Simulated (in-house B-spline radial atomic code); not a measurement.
# Po¹⁶⁺: excited configurations

Wanted: excitation energies of Po¹⁶⁺ as differences of total energies (ΔSCF).

Program: in-house B-spline radial atomic code version 1. Level of theory: Dirac-Hartree-Fock, average of configuration, Fermi nucleus, basis-set limit. These are calculated values, not measurements, unless marked.

**1. The atom as given**

- element: polonium (Z = 84)
- charge: +16
- electrons: 68
- configuration: [Xe] 4f14
- Hamiltonian: Dirac-Coulomb
- nucleus: Fermi, rms radius 5.563 fm

Outer shells as boxes (Hund's rule):

[Xe] 4f14
```
[Xe] core
4f [↑↓][↑↓][↑↓][↑↓][↑↓][↑↓][↑↓]
```

Input settings:

```ini
Z = 84
electrons = 68.0
configuration = [Xe] 4f14
hamiltonian = dirac
method = hf
spin_polarised = False
nucleus = fermi
rms_radius = 5.5628
mass_number = 209
atomic_mass = 208.982430361
speed_of_light = 137.035999084
```

The reference is known from an earlier run: -22149.036557 hartree in all. Up to eight levels, counted from the top:

| orbital | occupation | energy (eV) | <r> (bohr) |
| --- | --- | --- | --- |
| 4p3/2 | 4 | -1064.34 | 0.4023 |
| 4d3/2 | 4 | -840.97 | 0.4050 |
| 4d5/2 | 6 | -814.23 | 0.4155 |
| 4f5/2 | 6 | -523.86 | 0.4163 |
| 4f7/2 | 8 | -517.58 | 0.4217 |
| 5s1/2 | 2 | -494.15 | 0.7749 |
| 5p1/2 | 2 | -437.63 | 0.8057 |
| 5p3/2 | 4 | -403.93 | 0.8654 |

**2. Run with [Kr] 4d9 4f14 5s2 5p6 8p1**

Changes to the settings of step 1:

```diff
@@ -2,3 +2,3 @@
 electrons = 68.0
-configuration = [Xe] 4f14
+configuration = [Kr] 4d9 4f14 5s2 5p6 8p1
 hamiltonian = dirac
```

The program writes no log. Results of the run, from its result record (rounded, main fields):

```text
status: converged
iterations: 9
energy [hartree]: {"total": -22122.6940398, "kinetic": 25968.0018177, "nuclear": -55262.3950653, "coulomb": 7553.32752843, "exact_exchange": -381.62832064}
breit [hartree]: {"gaunt": 30.13846, "retardation": -3.190598, "frequency_dependence": -0.638019}
qed [hartree]: {"self_energy": 23.13619, "uehling": -5.067106, "wichmann_kroll": 0.2409378}
total_with_corrections [hartree]: -22078.0396776
orbitals [hartree, bohr; first row names the columns]:
  - ["name", "occ", "eps", "<r>"]
  - ["1s1/2", 2.0, -3458.7745, 0.015539]
  - ["2s1/2", 2.0, -641.35002, 0.064635]
  - ["2p1/2", 2.0, -615.94747, 0.052975]
  - ["2p3/2", 4.0, -525.52613, 0.0621]
  - ["3s1/2", 2.0, -168.60959, 0.16773]
  - ["3p1/2", 2.0, -157.199, 0.15854]
  - ["3p3/2", 4.0, -136.59869, 0.17501]
  - ["3d3/2", 4.0, -118.1758, 0.15222]
  - ["3d5/2", 6.0, -113.86062, 0.15722]
  - ["4s1/2", 2.0, -50.678027, 0.36787]
  - ["4p1/2", 2.0, -45.61236, 0.36842]
  - ["4p3/2", 4.0, -40.378985, 0.40062]
  - ["4d3/2", 3.6, -32.238574, 0.40234]
  - ["4d5/2", 5.4, -31.245455, 0.41253]
  - ["4f5/2", 6.0, -20.544205, 0.4106]
  - ["4f7/2", 8.0, -20.308859, 0.41576]
  - ["5s1/2", 2.0, -19.043965, 0.76418]
  - ["5p1/2", 2.0, -16.931413, 0.79266]
  - ["5p3/2", 4.0, -15.636859, 0.85026]
  - ["8p1/2", 0.33333, -3.8382456, 3.2926]
  - ["8p3/2", 0.66667, -3.7088991, 3.4088]
sum_r [bohr^k]: {"-1": 657.9567, "1": 25.84513, "2": 25.019}
energy_minus_base [hartree]: 26.3425172
energy_minus_base_with_corrections [hartree]: 26.3228253
```

Wall time 1.4 s (1 thread, shared host).

energy_minus_base is the energy less that of the reference run.

**3. Configuration [Kr] 4d9 4f14 5s2 5p6 6f1**

Changes to the settings of step 2:

```diff
@@ -2,3 +2,3 @@
 electrons = 68.0
-configuration = [Kr] 4d9 4f14 5s2 5p6 8p1
+configuration = [Kr] 4d9 4f14 5s2 5p6 6f1
 hamiltonian = dirac
```

From the record:

```text
status: converged
iterations: 10
energy [hartree]: {"total": -22124.4209953, "kinetic": 25969.4457948, "nuclear": -55280.9751073, "coulomb": 7568.79057419, "exact_exchange": -381.682257039}
breit [hartree]: {"gaunt": 30.13574, "retardation": -3.190218, "frequency_dependence": -0.6378854}
qed [hartree]: {"self_energy": 23.13567, "uehling": -5.067052, "wichmann_kroll": 0.2409349}
total_with_corrections [hartree]: -22079.7692987
orbitals [hartree, bohr; first row names the columns]:
  - ["name", "occ", "eps", "<r>"]
  - ["1s1/2", 2.0, -3458.5501, 0.015539]
  - ["2s1/2", 2.0, -641.11531, 0.064634]
  - ["2p1/2", 2.0, -615.71452, 0.052975]
  - ["2p3/2", 4.0, -525.29159, 0.0621]
  - ["3s1/2", 2.0, -168.36836, 0.16773]
  - ["3p1/2", 2.0, -156.9579, 0.15854]
  - ["3p3/2", 4.0, -136.35784, 0.17501]
  - ["3d3/2", 4.0, -117.93584, 0.15223]
  - ["3d5/2", 6.0, -113.62058, 0.15722]
  - ["4s1/2", 2.0, -50.445733, 0.36792]
  - ["4p1/2", 2.0, -45.380095, 0.36847]
  - ["4p3/2", 4.0, -40.148438, 0.40069]
  - ["4d3/2", 3.6, -32.009077, 0.40243]
  - ["4d5/2", 5.4, -31.016442, 0.41264]
  - ["4f5/2", 6.0, -20.315898, 0.4108]
  - ["4f7/2", 8.0, -20.080821, 0.41596]
  - ["5s1/2", 2.0, -18.833568, 0.76491]
  - ["5p1/2", 2.0, -16.723794, 0.79356]
  - ["5p3/2", 4.0, -15.433073, 0.85134]
  - ["6f5/2", 0.42857, -5.4908222, 1.9928]
  - ["6f7/2", 0.57143, -5.4718731, 2.0012]
sum_r [bohr^k]: {"-1": 658.1779, "1": 24.48446, "2": 16.90746}
energy_minus_base [hartree]: 24.6155616
energy_minus_base_with_corrections [hartree]: 24.5932042
```

Run time: 1.5 s. Hardware: 1 thread, shared host.

Radial density 4πr²n(r) and radial functions P(r) = rR(r):

| r (bohr) | 4πr²n | 4d5/2 | 6f7/2 |
| --- | --- | --- | --- |
| 0.00171 | 29.73 | 0.0001 | 0.0000 |
| 0.00265 | 50.78 | 0.0003 | 0.0000 |
| 0.00410 | 79.39 | 0.0012 | 0.0000 |
| 0.00635 | 109.1 | 0.0041 | 0.0000 |
| 0.00984 | 124.6 | 0.0135 | 0.0001 |
| 0.0152 | 116.6 | 0.0418 | 0.0003 |
| 0.0236 | 112.2 | 0.1214 | 0.0014 |
| 0.0366 | 145.2 | 0.3110 | 0.0061 |
| 0.0567 | 152.0 | 0.6569 | 0.0241 |
| 0.0879 | 124.5 | 1.0132 | 0.0793 |
| 0.136 | 150.4 | 0.8170 | 0.2024 |
| 0.211 | 94.64 | -0.4079 | 0.3604 |
| 0.327 | 100.0 | -1.6548 | 0.3422 |
| 0.506 | 55.18 | -1.4015 | -0.0728 |
| 0.785 | 20.80 | -0.4314 | -0.5727 |
| 1.22 | 3.372 | -0.0383 | -0.1520 |
| 1.88 | 0.7147 | -0.0006 | 0.8209 |
| 2.92 | 0.2146 | 0.0000 | 0.4658 |
| 4.52 | 0.0008117 | 0.0000 | 0.0288 |
| 7.00 | 5.089e-09 | 0.0000 | 0.0001 |

On the record's full grid the radial density has clear maxima near r = 0.0098, 0.046, 0.14, 0.33 bohr.

X-ray form factor of the spherical density:

| sinθ/λ (1/Å) | f (electrons) |
| --- | --- |
| 0 | 68.000 |
| 0.1 | 66.808 |
| 0.2 | 63.752 |
| 0.3 | 59.715 |
| 0.4 | 55.186 |
| 0.6 | 45.733 |
| 0.8 | 37.534 |
| 1 | 31.180 |
| 1.4 | 22.403 |
| 1.8 | 17.323 |
| 2.5 | 12.994 |
| 4 | 7.279 |
| 6 | 4.582 |

**4. Configuration [Xe] 4f13 5g1**

Changes to the settings of step 3:

```diff
@@ -2,3 +2,3 @@
 electrons = 68.0
-configuration = [Kr] 4d9 4f14 5s2 5p6 6f1
+configuration = [Xe] 4f13 5g1
 hamiltonian = dirac
```

From the record:

```text
status: converged
iterations: 9
energy [hartree]: {"total": -22136.2139614, "kinetic": 25982.2457946, "nuclear": -55318.2894815, "coulomb": 7582.46035199, "exact_exchange": -382.630626431}
breit [hartree]: {"gaunt": 30.17035, "retardation": -3.195696, "frequency_dependence": -0.6379629}
qed [hartree]: {"self_energy": 23.1356, "uehling": -5.06682, "wichmann_kroll": 0.240924}
total_with_corrections [hartree]: -22091.5330632
orbitals [hartree, bohr; first row names the columns]:
  - ["name", "occ", "eps", "<r>"]
  - ["1s1/2", 2.0, -3458.0999, 0.015539]
  - ["2s1/2", 2.0, -640.74654, 0.064642]
  - ["2p1/2", 2.0, -615.32277, 0.052982]
  - ["2p3/2", 4.0, -524.92096, 0.06211]
  - ["3s1/2", 2.0, -168.20376, 0.16777]
  - ["3p1/2", 2.0, -156.77878, 0.15858]
  - ["3p3/2", 4.0, -136.19244, 0.17506]
  - ["3d3/2", 4.0, -117.74622, 0.15211]
  - ["3d5/2", 6.0, -113.43728, 0.15709]
  - ["4s1/2", 2.0, -50.331653, 0.36783]
  - ["4p1/2", 2.0, -45.283874, 0.36837]
  - ["4p3/2", 4.0, -40.044751, 0.40052]
  - ["4d3/2", 4.0, -31.812896, 0.4025]
  - ["4d5/2", 6.0, -30.817232, 0.41274]
  - ["5s1/2", 2.0, -18.661467, 0.76532]
  - ["5p1/2", 2.0, -16.55322, 0.79425]
  - ["5p3/2", 4.0, -15.265783, 0.85248]
  - ["4f5/2", 5.5714, -20.202916, 0.41032]
  - ["4f7/2", 7.4286, -19.967012, 0.41549]
  - ["5g7/2", 0.44444, -6.0744898, 1.4412]
  - ["5g9/2", 0.55556, -6.076317, 1.4409]
sum_r [bohr^k]: {"-1": 658.6221, "1": 23.92225, "2": 14.71257}
energy_minus_base [hartree]: 12.8225956
energy_minus_base_with_corrections [hartree]: 12.8294396
```

It took 1.5 s on 1 thread, shared host.

**5. Configuration [Kr] 4d10 4f14 5s2 5p5 8p1**

Changes to the settings of step 4:

```diff
@@ -2,3 +2,3 @@
 electrons = 68.0
-configuration = [Xe] 4f13 5g1
+configuration = [Kr] 4d10 4f14 5s2 5p5 8p1
 hamiltonian = dirac
```

From the record:

```text
status: converged
iterations: 10
energy [hartree]: {"total": -22137.5409297, "kinetic": 25980.8117749, "nuclear": -55329.7292727, "coulomb": 7595.62572718, "exact_exchange": -384.249159041}
breit [hartree]: {"gaunt": 30.14753, "retardation": -3.191798, "frequency_dependence": -0.6367975}
qed [hartree]: {"self_energy": 23.13073, "uehling": -5.066287, "wichmann_kroll": 0.2408961}
total_with_corrections [hartree]: -22092.8821879
orbitals [hartree, bohr; first row names the columns]:
  - ["name", "occ", "eps", "<r>"]
  - ["1s1/2", 2.0, -3457.9334, 0.015539]
  - ["2s1/2", 2.0, -640.4802, 0.064638]
  - ["2p1/2", 2.0, -615.07431, 0.052978]
  - ["2p3/2", 4.0, -524.65645, 0.062105]
  - ["3s1/2", 2.0, -167.85154, 0.16778]
  - ["3p1/2", 2.0, -156.43009, 0.1586]
  - ["3p3/2", 4.0, -135.84408, 0.17509]
  - ["3d3/2", 4.0, -117.41198, 0.15213]
  - ["3d5/2", 6.0, -113.10094, 0.15712]
  - ["4s1/2", 2.0, -50.135645, 0.36884]
  - ["4p1/2", 2.0, -45.094001, 0.3699]
  - ["4p3/2", 4.0, -39.896275, 0.40254]
  - ["4d3/2", 4.0, -31.693997, 0.40451]
  - ["4d5/2", 6.0, -30.709767, 0.41494]
  - ["4f5/2", 6.0, -20.038549, 0.41493]
  - ["4f7/2", 8.0, -19.807378, 0.42031]
  - ["5s1/2", 2.0, -18.737849, 0.76966]
  - ["5p1/2", 1.6667, -16.71722, 0.79886]
  - ["5p3/2", 3.3333, -15.457608, 0.85687]
  - ["8p1/2", 0.33333, -3.8229699, 3.3051]
  - ["8p3/2", 0.66667, -3.69439, 3.4216]
sum_r [bohr^k]: {"-1": 658.7583, "1": 25.57609, "2": 24.71671}
energy_minus_base [hartree]: 11.4956273
energy_minus_base_with_corrections [hartree]: 11.480315
```

It took 1.5 s on 1 thread, shared host.

**6. [Kr] 4d10 4f14 5s2 5p5 6d1**

Changes to the settings of step 5:

```diff
@@ -2,3 +2,3 @@
 electrons = 68.0
-configuration = [Kr] 4d10 4f14 5s2 5p5 8p1
+configuration = [Kr] 4d10 4f14 5s2 5p5 6d1
 hamiltonian = dirac
```

From the record:

```text
status: converged
iterations: 10
energy [hartree]: {"total": -22140.6924892, "kinetic": 25983.7790826, "nuclear": -55356.1373932, "coulomb": 7615.99905939, "exact_exchange": -384.333237902}
breit [hartree]: {"gaunt": 30.14776, "retardation": -3.191899, "frequency_dependence": -0.6366745}
qed [hartree]: {"self_energy": 23.13022, "uehling": -5.066215, "wichmann_kroll": 0.2408924}
total_with_corrections [hartree]: -22096.0339246
orbitals [hartree, bohr; first row names the columns]:
  - ["name", "occ", "eps", "<r>"]
  - ["1s1/2", 2.0, -3457.6153, 0.015539]
  - ["2s1/2", 2.0, -640.15888, 0.064638]
  - ["2p1/2", 2.0, -614.75282, 0.052979]
  - ["2p3/2", 4.0, -524.33513, 0.062106]
  - ["3s1/2", 2.0, -167.53899, 0.16778]
  - ["3p1/2", 2.0, -156.1166, 0.1586]
  - ["3p3/2", 4.0, -135.53184, 0.1751]
  - ["3d3/2", 4.0, -117.09873, 0.15213]
  - ["3d5/2", 6.0, -112.78809, 0.15712]
  - ["4s1/2", 2.0, -49.833922, 0.36888]
  - ["4p1/2", 2.0, -44.79248, 0.36995]
  - ["4p3/2", 4.0, -39.596123, 0.40261]
  - ["4d3/2", 4.0, -31.395901, 0.40459]
  - ["4d5/2", 6.0, -30.412188, 0.41503]
  - ["4f5/2", 6.0, -19.739891, 0.4152]
  - ["4f7/2", 8.0, -19.508977, 0.42059]
  - ["5s1/2", 2.0, -18.463898, 0.77042]
  - ["5p1/2", 1.6667, -16.446542, 0.79979]
  - ["5p3/2", 3.3333, -15.190874, 0.85809]
  - ["6d3/2", 0.4, -6.9394479, 1.7106]
  - ["6d5/2", 0.6, -6.85694, 1.7326]
sum_r [bohr^k]: {"-1": 659.0727, "1": 23.92964, "2": 15.3171}
energy_minus_base [hartree]: 8.34406783
energy_minus_base_with_corrections [hartree]: 8.32857822
```

It took 1.5 s on 1 thread, shared host.

**7. All configurations in order**

| net move | configuration | energy above the reference (eV) | with Breit, QED, recoil (eV) | largest <r> (bohr) |
| --- | --- | --- | --- | --- |
| 5p → 6d | [Kr] 4d10 4f14 5s2 5p5 6d1 | 227.05 | 226.63 | 1.73 |
| 5p → 8p | [Kr] 4d10 4f14 5s2 5p5 8p1 | 312.81 | 312.40 | 3.42 |
| 4f → 5g | [Xe] 4f13 5g1 | 348.92 | 349.11 | 1.44 |
| 4d → 6f | [Kr] 4d9 4f14 5s2 5p6 6f1 | 669.82 | 669.22 | 2.00 |
| 4d → 8p | [Kr] 4d9 4f14 5s2 5p6 8p1 | 716.82 | 716.28 | 3.41 |

Quantum defects of the promoted electron, δ = n − ζ/√(−2ε) with ζ = 17 and ε its orbital energy in hartree:

| promotion | δ |
| --- | --- |
| 5p → 6d | 1.420 |
| 5p → 8p | 1.782 |
| 4d → 6f | 0.865 |
| 4d → 8p | 1.794 |

**Reading.** The lowest of them is 5p → 6d at 227.05 eV and the highest 4d → 8p at 716.82 eV. 2 of them lie more than 2 % above the ionisation threshold that Koopmans' theorem gives (403.93 eV), where such states can decay by emitting an electron. Of those tabulated, the defect is largest for 8p (1.79) and least for 6f (0.86). Two partly filled shells share a symmetry and can mix in the average, which may lower the energy, for: 5p → 8p. These are averages over configurations, without correlation, not spectroscopic levels.
